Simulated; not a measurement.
# C5H15GeN: one molecule under many settings, part 2 of 2

Gaussian basis; the settings change from run to run. The steps go on from the part before.

### Step 8. SPW92/def2-mTZVPP

Set apart from the defaults: atoms shaken by 0.08 Å, a grid of angular degree 23.

File in.yaml:

```yaml
crystal:
  periodic: [false, false, false]
  atoms:
    - {symbol: C, position_ang: [0.861726, -1.689441, -0.703362]}
    - {symbol: N, position_ang: [-0.045303, -0.312090, -0.665099]}
    - {symbol: Ge, position_ang: [-0.101003, 0.420503, -2.161603]}
    - {symbol: C, position_ang: [-0.334637, 0.152274, 0.652922]}
    - {symbol: C, position_ang: [-0.762996, -0.747479, 1.651788]}
    - {symbol: C, position_ang: [-1.299165, 1.164456, 0.706555]}
    - {symbol: C, position_ang: [1.151096, 0.742681, 1.085425]}
    - {symbol: H, position_ang: [0.894521, -2.018209, -1.688800]}
    - {symbol: H, position_ang: [0.492749, -2.456089, -0.154740]}
    - {symbol: H, position_ang: [1.892705, -1.356259, -0.520401]}
    - {symbol: H, position_ang: [0.338917, -0.384883, -3.439460]}
    - {symbol: H, position_ang: [0.976414, 1.698705, -2.222435]}
    - {symbol: H, position_ang: [-1.366088, 1.021376, -2.512444]}
    - {symbol: H, position_ang: [-0.919377, -0.458647, 2.761714]}
    - {symbol: H, position_ang: [0.008696, -1.587670, 1.909178]}
    - {symbol: H, position_ang: [-1.599154, -1.349688, 1.098279]}
    - {symbol: H, position_ang: [-1.540843, 1.745158, 1.381786]}
    - {symbol: H, position_ang: [-2.135348, 0.720180, 0.015962]}
    - {symbol: H, position_ang: [-0.866111, 1.967692, -0.177073]}
    - {symbol: H, position_ang: [0.869202, 1.407756, 2.015189]}
    - {symbol: H, position_ang: [1.449617, 1.591068, 0.404324]}
    - {symbol: H, position_ang: [1.936567, -0.053797, 1.133789]}
basis:
  gaussian: {orbitals: def2-mTZVPP, final_grid: {core_spheres: 8, valence_spheres: 7, degree: 23}}
hamiltonian: {xc: {name: SPW92}}
```

Run with:

```console
$ dft run in.yaml --threads 5 --pin off --events-out ev --progress --plain --max-ram 66560MiB --backend cpu
```

The program printed:

```text
Functional definition: SPW92
  name "SPW92"
  cite "Dirac, Proc. Camb. Phil. Soc. 26, 376 (1930) doi:10.1017/S0305004100016108"
  cite "Slater, Phys. Rev. 81, 385 (1951) doi:10.1103/PhysRev.81.385"
  cite "Perdew & Wang, Phys. Rev. B 45, 13244 (1992) doi:10.1103/PhysRevB.45.13244"
  exchange = slater_x
  correlation = pw_c
2287 factors; their error is unknown
mean field evaluation 1: about -63257.1867 eV, gradient 1.1e2 eV
mean field evaluation 2: about -63115.7991 eV, gradient 2.5e2 eV
mean field evaluation 4: about -63283.2865 eV, gradient 3.3e1 eV
mean field evaluation 8: about -63285.4582 eV, gradient 3.4e-1 eV
mean field evaluation 16: about -63285.4084 eV, gradient 1.3e-3 eV
mean field -63285.40839926 eV, -2325.6958622823 hartree, gradient 1.7e-5 eV, S^2 0.000000; 0 other end points of the search recorded, 0 dependent functions left out
reference -63285.40844711 eV, -2325.6958640409 hartree; 42, 42 occupied and 188, 188 virtual orbitals, 2287 factors
Total energy: -63285.40844711 eV, -2325.6958640409 hartree
```

It took 2.4 s on 5 threads of AMD EPYC 7R13, shared host; peak memory 0.39 GiB.

### Step 9. BHLYP/def2-SVP

This run has charge -1, multiplicity 2, D3(BJ) dispersion, the search for lower states set to full.

File in.yaml:

```yaml
crystal:
  periodic: [false, false, false]
  atoms:
    - {symbol: C, position_ang: [0.826117, -1.663833, -0.748922]}
    - {symbol: N, position_ang: [-0.041681, -0.504645, -0.728232]}
    - {symbol: Ge, position_ang: [-0.044452, 0.512959, -2.267316]}
    - {symbol: C, position_ang: [-0.207739, 0.147447, 0.579596]}
    - {symbol: C, position_ang: [-0.705785, -0.872540, 1.603965]}
    - {symbol: C, position_ang: [-1.262421, 1.240416, 0.453587]}
    - {symbol: C, position_ang: [1.097683, 0.773788, 1.080040]}
    - {symbol: H, position_ang: [0.890308, -2.057446, -1.764606]}
    - {symbol: H, position_ang: [0.424142, -2.468079, -0.125278]}
    - {symbol: H, position_ang: [1.855121, -1.465604, -0.412286]}
    - {symbol: H, position_ang: [0.382273, -0.447607, -3.388465]}
    - {symbol: H, position_ang: [0.938103, 1.710613, -2.224691]}
    - {symbol: H, position_ang: [-1.451925, 1.060919, -2.553667]}
    - {symbol: H, position_ang: [-0.954078, -0.368759, 2.540761]}
    - {symbol: H, position_ang: [0.048264, -1.627928, 1.831519]}
    - {symbol: H, position_ang: [-1.601015, -1.377274, 1.233431]}
    - {symbol: H, position_ang: [-1.454106, 1.690224, 1.429682]}
    - {symbol: H, position_ang: [-2.199494, 0.832552, 0.068548]}
    - {symbol: H, position_ang: [-0.937271, 2.046746, -0.211039]}
    - {symbol: H, position_ang: [0.948928, 1.256917, 2.049112]}
    - {symbol: H, position_ang: [1.459970, 1.529197, 0.377954]}
    - {symbol: H, position_ang: [1.879559, 0.021736, 1.205010]}
basis:
  gaussian: {orbitals: def2-SVP}
total_charge: -1
magnetization: {spin_polarized: true, initial_magnetization: 1}
hamiltonian: {xc: {name: BHLYP}, dispersion: d3bj}
scf: {lower_state_search: full}
```

The command is unchanged.

The program printed, cut to the lines that bear on the results:

```text
Functional definition: BHLYP
  name "BHLYP"
  cite "Becke, J. Chem. Phys. 98, 1372 (1993) doi:10.1063/1.464304"
  cite "Becke, Phys. Rev. A 38, 3098 (1988) doi:10.1103/PhysRevA.38.3098"
  cite "Lee, Yang & Parr, Phys. Rev. B 37, 785 (1988) doi:10.1103/PhysRevB.37.785"
[...]
1957 factors; integrals over basis functions are off by at most 1.5e-3 eV
[...]
mean field -63417.76469979 eV, -2330.5598666126 hartree, gradient 3.4e-5 eV, S^2 0.751688; 9 other end points of the search recorded, 0 dependent functions left out
reference -63417.76494577 eV, -2330.5598756520 hartree; 43, 42 occupied and 148, 149 virtual orbitals, 1957 factors
Total energy: -63418.55769097 eV, -2330.5890085009 hartree
```

Wall time 37 s (5 threads of AMD EPYC 7R13, shared host); peak memory 1.1 GiB.

⟨S²⟩ 0.752.

### Step 10. revPBE/aug-cc-pVTZ

This run has D4 dispersion.

Changes to in.yaml since step 9:

```diff
@@ -26,6 +26,4 @@
 basis:
-  gaussian: {orbitals: def2-SVP}
-total_charge: -1
-magnetization: {spin_polarized: true, initial_magnetization: 1}
-hamiltonian: {xc: {name: BHLYP}, dispersion: d3bj}
-scf: {lower_state_search: full}
+  gaussian: {orbitals: aug-cc-pVTZ}
+hamiltonian: {xc: {name: revPBE}, dispersion: d4}
+output: {forces: true}
```

Run with:

```console
$ dft run in.yaml --threads 5 --pin off --events-out ev --progress --plain --max-ram 66560MiB --backend cuda --devices 0, --max-vram 37GiB
```

The program printed, cut to the lines that bear on the results:

```text
Functional definition: revPBE
  name "revPBE"
  cite "Zhang & Yang, Phys. Rev. Lett. 80, 890 (1998) doi:10.1103/PhysRevLett.80.890"
  cite "Perdew, Burke & Ernzerhof, Phys. Rev. Lett. 77, 3865 (1996) doi:10.1103/PhysRevLett.77.3865"
[...]
2585 factors; their error is unknown
[...]
mean field -63434.52437339 eV, -2331.1757732573 hartree, gradient 1.9e-5 eV, S^2 0.000000; 0 other end points of the search recorded, 0 dependent functions left out
[...]
reference -63434.52448993 eV, -2331.1757775400 hartree; 42, 42 occupied and 638, 638 virtual orbitals, 2585 factors
Total energy: -63436.37172512 eV, -2331.2436621812 hartree
Atom 0 at     0.826117    -1.663833    -0.748922 Å, force     0.143128    -0.179905    -0.015442 eV/Å
Atom 1 at    -0.041681    -0.504645    -0.728232 Å, force    -0.258353    -0.103054    -0.083692 eV/Å
[...]
Atom 12 at    -1.451925     1.060919    -2.553667 Å, force    -0.148084     0.060505    -0.028108 eV/Å
Atom 13 at    -0.954078    -0.368759     2.540761 Å, force    -0.049110     0.098708     0.184641 eV/Å
Atom 14 at     0.048264    -1.627928     1.831519 Å, force     0.144796    -0.146300     0.045502 eV/Å
Atom 15 at    -1.601015    -1.377274     1.233431 Å, force    -0.179002    -0.102544    -0.068041 eV/Å
Atom 16 at    -1.454106     1.690224     1.429682 Å, force    -0.037672     0.089706     0.193085 eV/Å
Atom 17 at    -2.199494     0.832552     0.068548 Å, force    -0.185143    -0.074625    -0.074815 eV/Å
Atom 18 at    -0.937271     2.046746    -0.211039 Å, force     0.060007     0.149252    -0.124815 eV/Å
Atom 19 at     0.948928     1.256917     2.049112 Å, force    -0.024328     0.097624     0.195689 eV/Å
Atom 20 at     1.459970     1.529197     0.377954 Å, force     0.066081     0.141910    -0.136015 eV/Å
Atom 21 at     1.879559     0.021736     1.205010 Å, force     0.151615    -0.147223     0.026078 eV/Å
Dipole moment:     0.036253    -0.015077     0.150541 e Å
```

Wall time 13 s (1 × H100 (card shared with other runs) with 5 threads of AMD EPYC 7R13, shared host); peak host memory 1.2 GiB.

Largest force 0.290 eV/Å, dipole 0.75 D.

### Step 11. The runs in one table

```tsv
level	charge	multiplicity	geometry	functions	energy (eV)	time
CAM-B3LYP/def2-TZVPP	0	3	relaxed	444	-63434.419	51 s
MP2/def2-TZVPD	1	2	shaken, point charge	411	-63373.033	19 s
r2SCAN50/def2-mTZVP	0	1	relaxed	195	-63903.042	10 s
PBE0-DH/def2-TZVP	0	1	relaxed	324	-63422.496	11 s
RPBE/def2-TZVPD	0	3	shaken	411	-63434.458	74 s
B97/aug-cc-pVTZ	0	1	relaxed	680	-63436.306	12 s
SPW92/def2-mTZVPP	0	1	shaken	230	-63285.408	2.4 s
BHLYP/def2-SVP	-1	2	relaxed	191	-63418.558	37 s
revPBE/aug-cc-pVTZ	0	1	relaxed	680	-63436.372	13 s
```

### Step 12. Results

What follows sums up all 2 parts.

| quantity | value |
| --- | --- |
| runs | 9 |
| quickest | SPW92/def2-mTZVPP, 2.4 s |
| slowest | RPBE/def2-TZVPD, 74 s |
| spread of total energies, same state and geometry | 480.5 eV |
| dipole, same state and geometry | 0.68 to 0.75 D |

In words: Run time spans a factor of 31, from SPW92/def2-mTZVPP to RPBE/def2-TZVPD. The jobs differ in tasks and options as well as level. The totals spread over 481 eV; they can't be compared across methods or bases. Some of these runs are scalar-relativistic and others not, which shifts the totals of all-electron atoms past neon by eV; core potentials, where a basis has them, take the core out of the total altogether. At the PBE0-D4/def2-TZVP geometry and in the same state, runs without warnings or point charges leave forces up to 0.36 eV/Å (r2SCAN50/def2-mTZVP).
